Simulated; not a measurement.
# Ti: Hf on the Ti sites, part 3 of 4

Do Ti and Hf mix on the Ti sites of Ti? Both end members and a few ordered cells of 4 atoms are relaxed.

DFT r2SCAN, scalar-relativistic, plane waves, PAW. The steps go on from the part before.

### 6 3 of 4 sites taken by Hf (atoms 2 3 4)

Contents of input.yaml:

```yaml
crystal:
  lattice:
    - [-3.1333554647, 0.0, 0.0]
    - [0.0, 0.0, -4.9422605673]
    - [0.0, -5.427130863, 0.0]
  atoms:
    - { symbol: Ti, position: [0.5, 0.75, 0.1666666667] }
    - { symbol: Hf, position: [0.0, 0.75, 0.6666666667] }
    - { symbol: Hf, position: [0.0, 0.25, 0.3333333333] }
    - { symbol: Hf, position: [0.5, 0.25, 0.8333333333] }
basis:
  ecutwfc: 500
kpoints:
  mp_grid: { grid: [14, 10, 8] }
hamiltonian:
  xc: r2scan
scf:
  occupations: { method: gaussian, width: 0.1 }
output:
  forces: true
  stress: true
  eigenvalues: true
relax:
  adjacent_minimum: "off"
  f_tol: 0.015
  max_steps: 60
  cell: { stress_tol: 0.15 }
```

The run is started by

```console
$ dft run input.yaml --threads 1 --pin off --max-ram 2560MiB --backend cpu --events-out ev --progress --plain --runs-dir out
```

Log:

```text
Warning: RAYON_NUM_THREADS=1 ignored (pool sized by the plan → 1); use --threads N
Engine: dft, x86_64-unknown-linux-gnu
Pseudopotentials: kind: paw
Pseudopotential: Ti, paw, valence charge 12, recommended cutoff 500 eV (meta_gga), Ti.paw
Pseudopotential: Hf, paw, valence charge 26, recommended cutoff 500 eV (meta_gga), Hf.paw
Functional definition: r2SCAN
  parameter k0 = 0.174
  parameter k1 = 0.065
  parameter a1 = 4.9479
  exchange = r2scan_x(k0 = k0, k1 = k1, a1 = a1)
  correlation = r2scan_c
Crystal: 4 atoms, lattice volume = 84.044 Å³
Basis set: ecut = 500 eV, 2151 PW (Γ), exchange–correlation on 96×160×160 points (64 copies of the dense FFT grid, shifted against one another)
Bands: 54, of which v1, the nominal top of the filled ones, is band 45 counted from 1 (44 counted from 0)
Symmetry: 4 space group operations
Space group: Pmm2 (ITA 25), of the structure as read, at distance tolerance 4.4e-5 Å
k-points: 240 of 1120 (time reversal used)
Non-local potential: Ti, projectors of the file, l = 0: 3, l = 1: 2, l = 2: 3, l = 3: 1
Non-local potential: Hf, projectors of the file, l = 0: 3, l = 1: 2, l = 2: 2, l = 3: 3
PAW form: soft (Blöchl's): semilocal exchange-correlation on the pseudo side does not see the compensation charge
PAW frozen core: Ti, regenerated for the run's functional (the file was generated under x = pbe(κ = 0.804, μ = 0.2195149727645171), c = pbe(β = 0.06672455060314922))
PAW frozen core: Hf, regenerated for the run's functional (the file was generated under x = pbe(κ = 0.804, μ = 0.2195149727645171), c = pbe(β = 0.06672455060314922))
PAW one-centre angular grid: Ti, 590 points (default); XC on 160 Gauss nodes
PAW one-centre angular grid: Hf, 974 points (default); XC on 160 Gauss nodes
Initial density: superposition of atomic densities (neutral atoms: chi_scale 0, normalization atom), corrected by the library's trained network
Initial wavefunctions: pseudopotential atomic-orbital guess
Functional: x = r2scan, c = r2scan; τ floored in thin density (d = 2e-4 eV/Å³)
SCF iter   1: F=—  HF=-49703.390452 eV  |F-HF|=—  |Δ(HF+E_count)|=         —  Δρ=1.77e-2  dr2=4.24e-1  dr2_τ=6.01e-2  ethr=1.77e-3  ⟨swp⟩=3.5  Hψ=37064  notcnv=0
preconditioner: auto → Kerker (q_TF=auto, 2.760 Å⁻¹)  [metal: Δε(μ)=0.005 eV  Ē_g=17.947 eV  σ=0.100 eV  W_gap=0.03  n_scr=34 (ndim 8)  ℏωp=36.7 eV  f_vac=0.000  D(μ)=2.64/eV (n_scr^D=20)]
SCF iter   2: F=—  HF=-49703.440384 eV  |F-HF|=—  |Δ(HF+E_count)|=   4.99e-2  Δρ=1.49e-2  dr2=4.25e-1  dr2_τ=2.97e-2  ethr=4.72e-4  ⟨swp⟩=2.1  Hψ=26672  notcnv=0  defer=471
SCF iter   3: F=—  HF=-49703.412895 eV  |F-HF|=—  |Δ(HF+E_count)|=   2.75e-2  Δρ=4.32e-3  dr2=1.12e-2  dr2_τ=1.14e-3  ethr=4.72e-4  ⟨swp⟩=2.0  Hψ=14994  notcnv=0  defer=471
SCF iter   4: F=—  HF=-49703.416516 eV  |F-HF|=—  |Δ(HF+E_count)|=   3.62e-3  Δρ=2.41e-3  dr2=7.53e-3  dr2_τ=2.89e-4  ethr=1.25e-5  ⟨swp⟩=2.0  Hψ=14328  notcnv=0  defer=471
SCF iter   5: F=—  HF=-49703.417056 eV  |F-HF|=—  |Δ(HF+E_count)|=   5.40e-4  Δρ=4.48e-4  dr2=1.45e-4  dr2_τ=9.03e-6  ethr=8.36e-6  ⟨swp⟩=2.0  Hψ=14155  notcnv=0  defer=471
SCF iter   6: F=—  HF=-49703.417043 eV  |F-HF|=—  |Δ(HF+E_count)|=   1.31e-5  Δρ=1.87e-4  dr2=4.58e-5  dr2_τ=2.29e-6  ethr=1.62e-7  ⟨swp⟩=2.0  Hψ=23314  notcnv=0  defer=471
SCF iter   7: F=—  HF=-49703.417065 eV  |F-HF|=—  |Δ(HF+E_count)|=   2.26e-5  Δρ=4.43e-5  dr2=2.87e-6  dr2_τ=2.50e-7  ethr=5.09e-8  ⟨swp⟩=2.0  Hψ=19920  notcnv=0  defer=471
SCF iter   8: F=—  HF=-49703.417063 eV  |F-HF|=—  |Δ(HF+E_count)|=   2.47e-6  Δρ=3.37e-5  dr2=8.69e-7  dr2_τ=7.70e-8  ethr=3.19e-9  ⟨swp⟩=2.0  Hψ=23276  notcnv=0  defer=471
SCF iter   9: F=-49703.417063 eV  HF=-49703.417063 eV  |F-HF|=4.79e-9  |Δ(HF+E_count)|=   1.59e-8  Δρ=6.82e-6  dr2=5.86e-8  dr2_τ=6.99e-9  ethr=1.11e-10  ⟨swp⟩=7.6  Hψ=56132  notcnv=0
SCF 1 converged in 9 iterations: F = -49703.417063 eV  dr2 = 5.86e-8
relax step   1: F+E_penalty+E_count = -49703.41706287 eV  Δ(F+E_penalty+E_count) = +0.000e0 eV  max|allowed force component| = 4.135e-1 eV/Å  Δτ_max = 0.0000 Å  P = +0.795 GPa  Ω = 84.044 Å³  (9 SCF iters, dr2 threshold 1.00e-7 eV, accepted)
Crystal: 4 atoms, lattice volume = 85.639 Å³
Basis set: ecut = 500 eV, 2187 PW (Γ), exchange–correlation on 96×160×160 points (64 copies of the dense FFT grid, shifted against one another)
Initial density: handed on by an earlier stage of this run
Initial wavefunctions: those handed on with the density
iter 1 solved again at ethr=7.87e-4 eV; its pass at ethr=3.10e-3 eV (dr2=7.09e-1 eV) is discarded
[... 1 line left out ...]
preconditioner: auto → Kerker (q_TF=auto, 2.751 Å⁻¹)  [metal: Δε(μ)=0.006 eV  Ē_g=17.699 eV  σ=0.100 eV  W_gap=0.03  n_scr=34 (ndim 8)  ℏωp=36.3 eV  f_vac=0.000  D(μ)=3.38/eV (n_scr^D=34)]
[... 6 lines left out ...]
SCF iter   8: F=—  HF=-49703.372180 eV  |F-HF|=—  |Δ(HF+E_count)|=   6.12e-6  Δρ=1.18e-4  dr2=2.82e-5  dr2_τ=8.90e-7  ethr=8.11e-8  ⟨swp⟩=2.0  Hψ=20909  notcnv=0  defer=20
SCF iter   9: F=—  HF=-49703.372177 eV  |F-HF|=—  |Δ(HF+E_count)|=   2.78e-6  Δρ=4.21e-5  dr2=3.18e-6  dr2_τ=5.36e-8  ethr=3.13e-8  ⟨swp⟩=2.0  Hψ=19838  notcnv=0  defer=20
SCF iter  10: F=-49703.372176 eV  HF=-49703.372177 eV  |F-HF|=2.30e-7  |Δ(HF+E_count)|=   3.84e-7  Δρ=1.43e-5  dr2=3.08e-7  dr2_τ=1.96e-8  ethr=4.44e-10  ⟨swp⟩=4.2  Hψ=58789  notcnv=0
SCF 2 converged in 10 iterations: F = -49703.372176 eV  dr2 = 3.08e-7
relax step   2: F+E_penalty+E_count = -49703.37217631 eV  Δ(F+E_penalty+E_count) = +4.489e-2 eV  max|allowed force component| = 8.543e-1 eV/Å  Δτ_max = 0.0929 Å  P = -1.039 GPa  Ω = 85.639 Å³  energy of the carried Pulay correction = -3.362e-4 eV  (10 SCF iters, dr2 threshold 4.00e-7 eV, rejected (line search))
Crystal: 4 atoms, lattice volume = 84.753 Å³
Basis set: ecut = 500 eV, 2183 PW (Γ), exchange–correlation on 96×160×160 points (64 copies of the dense FFT grid, shifted against one another)
iter 1 solved again at ethr=2.77e-4 eV; its pass at ethr=3.10e-3 eV (dr2=2.50e-1 eV) is discarded
SCF iter   1: F=—  HF=-49703.118349 eV  |F-HF|=—  |Δ(HF+E_count)|=         —  Δρ=8.43e-3  dr2=2.50e-1  dr2_τ=6.40e-1  ethr=2.77e-4  ⟨swp⟩=1.0  Hψ=48927  notcnv=0
preconditioner: auto → Kerker (q_TF=auto, 2.756 Å⁻¹)  [metal: Δε(μ)=0.011 eV  Ē_g=17.729 eV  σ=0.100 eV  W_gap=0.06  n_scr=34 (ndim 8)  ℏωp=36.5 eV  f_vac=0.000  D(μ)=2.75/eV (n_scr^D=20)]
SCF iter   2: F=—  HF=-49703.436685 eV  |F-HF|=—  |Δ(HF+E_count)|=   3.18e-1  Δρ=4.91e-3  dr2=3.96e-2  dr2_τ=3.93e-3  ethr=2.77e-4  ⟨swp⟩=2.0  Hψ=25653  notcnv=0
SCF iter   3: F=—  HF=-49703.435015 eV  |F-HF|=—  |Δ(HF+E_count)|=   1.67e-3  Δρ=3.15e-3  dr2=3.31e-2  dr2_τ=8.07e-4  ethr=4.40e-5  ⟨swp⟩=2.0  Hψ=16569  notcnv=0  defer=1
SCF iter   4: F=—  HF=-49703.431750 eV  |F-HF|=—  |Δ(HF+E_count)|=   3.27e-3  Δρ=1.15e-3  dr2=3.02e-3  dr2_τ=1.14e-4  ethr=3.68e-5  ⟨swp⟩=1.8  Hψ=13521  notcnv=0  defer=1
SCF iter   5: F=—  HF=-49703.431310 eV  |F-HF|=—  |Δ(HF+E_count)|=   4.40e-4  Δρ=5.01e-4  dr2=4.61e-4  dr2_τ=1.79e-5  ethr=3.36e-6  ⟨swp⟩=2.0  Hψ=15368  notcnv=0  defer=1
SCF iter   6: F=—  HF=-49703.431242 eV  |F-HF|=—  |Δ(HF+E_count)|=   6.85e-5  Δρ=2.07e-4  dr2=5.42e-5  dr2_τ=3.52e-6  ethr=5.12e-7  ⟨swp⟩=2.0  Hψ=19931  notcnv=0  defer=1
Step cancelled. What follows is not a result of the run: it is the report of the last solve that finished, which converged after 10 SCF iterations.
Free energy (F): -49703.372176 eV
Harris-Foulkes:  -49703.372177 eV  (|F-HF|=2.30e-7)
Internal energy: -49703.356079 eV  (E = F + TS)
E sigma→0 (E₀):  -49703.364128 eV
Entropy (-TS):   -0.016097 eV (-4.024 meV/atom)
Fermi energy:    18.209971 eV
--- Per-component energies (eV) ---
  E_band       = -177.236939
  E_kinetic    = 1544.880735
  E_local      = -16897.100854  (includes V_loc(G=0)·N_el)
  E_nonlocal   = -3738.870425
  E_hartree    = 7896.245426
  E_xc         = -942.704243
  E_vxc        = -1012.234844  (∫ρ·V_xc dr)
  E_paw        = -21913.451425  (= ΣΔE_a)
  E_vpaw       = 4081.055980  (= ΣTr[D̂ρ^β])
  E_aug_tail   = 0.000101  (compensation charges beyond the density's cutoff)
  E_vtau       = 52.532183  (kinetic-family band-sum trace: ∫τ·v_τ [+ j·A + Jᵃ·Aᵃ] dr)
  E_ewald      = -15653.066504
  E_core_change = 0.711108  (= ΣΔE_core)
  E_smearing   = -0.016097  (= −TS)
  E_closure    = -0.000000  (closes the sum)
  Σ components = -49703.372176   (vs F -49703.372176, Δ=0.00e0)
--- Forces (eV/Å), atoms counted from 1 ---
  atom   1  Ti     0.00000000    -0.15108447     0.00000000
  atom   2  Hf     0.00000000     0.15618879     0.00000000
  atom   3  Hf     0.00000000    -0.85425601     0.00000000
  atom   4  Hf     0.00000000     0.84919273     0.00000000
  max |Σ_I F_I| component: 4.10e-5 eV/Å
--- Stress (GPa, compression-positive) ---
       -1.089366       0.000000       0.000000
        0.000000      -0.555292       0.000000
        0.000000       0.000000      -1.572602
  P = ⅓ Tr σ = -1.0724 GPa (-10.724 kbar)
--- Band table (eV; the first three rows and the last of 240) ---
  k-point 0: bands = ["-45.4771", "-45.3949", "-45.2481", "-41.1913", "-16.4346", "-16.3702", "-16.2789", "-13.8299", "-13.7461", "-13.4558", "-13.3962", "-13.2991", "-13.1635", "-13.1016", "-12.9928", "-12.9830", "6.0712", "6.0782", "6.0840", "6.0956", "6.1003", "6.1097", "6.1412", "6.1574", "6.1582", "6.1658", "6.1742", "6.1761", "6.1796", "6.2108", "6.2898", "6.3030", "6.3090", "6.3131", "6.3133", "6.3260", "6.3579", "10.7354", "14.6464", "14.8938", "15.6243", "16.0136", "17.2784", "18.6817", "18.8739", "19.1348", "19.1480", "19.2777", "19.5204", "20.0516", "20.0590", "20.3744", "20.5470", "20.6373"]
  k-point 1: bands = ["-45.4768", "-45.3948", "-45.2485", "-41.1913", "-16.4345", "-16.3686", "-16.2789", "-13.8278", "-13.7254", "-13.4576", "-13.4019", "-13.2958", "-13.1645", "-13.0983", "-13.0168", "-12.9856", "6.0712", "6.0780", "6.0839", "6.0956", "6.1003", "6.1096", "6.1411", "6.1576", "6.1584", "6.1657", "6.1749", "6.1764", "6.1798", "6.2114", "6.2897", "6.3024", "6.3088", "6.3127", "6.3131", "6.3249", "6.3568", "10.8559", "14.6350", "14.7803", "15.7125", "16.0871", "17.2963", "18.5354", "18.9098", "19.0500", "19.1668", "19.2283", "19.5935", "19.9432", "20.1583", "20.3376", "20.4521", "20.5698"]
  k-point 2: bands = ["-45.4761", "-45.3945", "-45.2495", "-41.1913", "-16.4341", "-16.3645", "-16.2786", "-13.8224", "-13.6694", "-13.4607", "-13.4155", "-13.2876", "-13.1671", "-13.0907", "-13.0821", "-12.9920", "6.0713", "6.0776", "6.0837", "6.0955", "6.1003", "6.1094", "6.1409", "6.1581", "6.1589", "6.1657", "6.1769", "6.1772", "6.1802", "6.2129", "6.2896", "6.3009", "6.3082", "6.3118", "6.3125", "6.3221", "6.3542", "11.2059", "14.0715", "15.0673", "15.9001", "16.3022", "17.3523", "18.1508", "18.6128", "19.0083", "19.2702", "19.4483", "19.4856", "19.7336", "20.2315", "20.3143", "20.3982", "20.4490"]
  k-point 239: bands = ["-45.4482", "-45.3710", "-45.2345", "-41.1769", "-16.4508", "-16.4097", "-16.3499", "-13.8934", "-13.7762", "-13.7053", "-13.5265", "-13.3376", "-13.2927", "-13.1830", "-13.1760", "-13.1145", "6.0743", "6.0807", "6.0818", "6.0888", "6.1080", "6.1111", "6.1396", "6.1583", "6.1594", "6.1610", "6.1670", "6.1819", "6.1939", "6.2137", "6.2860", "6.3035", "6.3069", "6.3076", "6.3211", "6.3220", "6.3482", "14.7443", "14.8875", "14.9944", "15.0637", "17.1807", "17.2577", "17.2884", "17.4120", "19.1377", "19.2101", "19.3374", "19.6357", "19.9730", "20.6514", "21.1456", "21.2915", "21.5658"]
End of that report.
Error: SIGTERM received: cancelled by the caller after 6 completed SCF iterations
```

Wall time 16 min (1 thread of Intel Xeon at 2.50GHz (Skylake/Cascade Lake), shared host).

The run hit its time limit, so its numbers aren't used.

(Continued in part 4 of 4.)
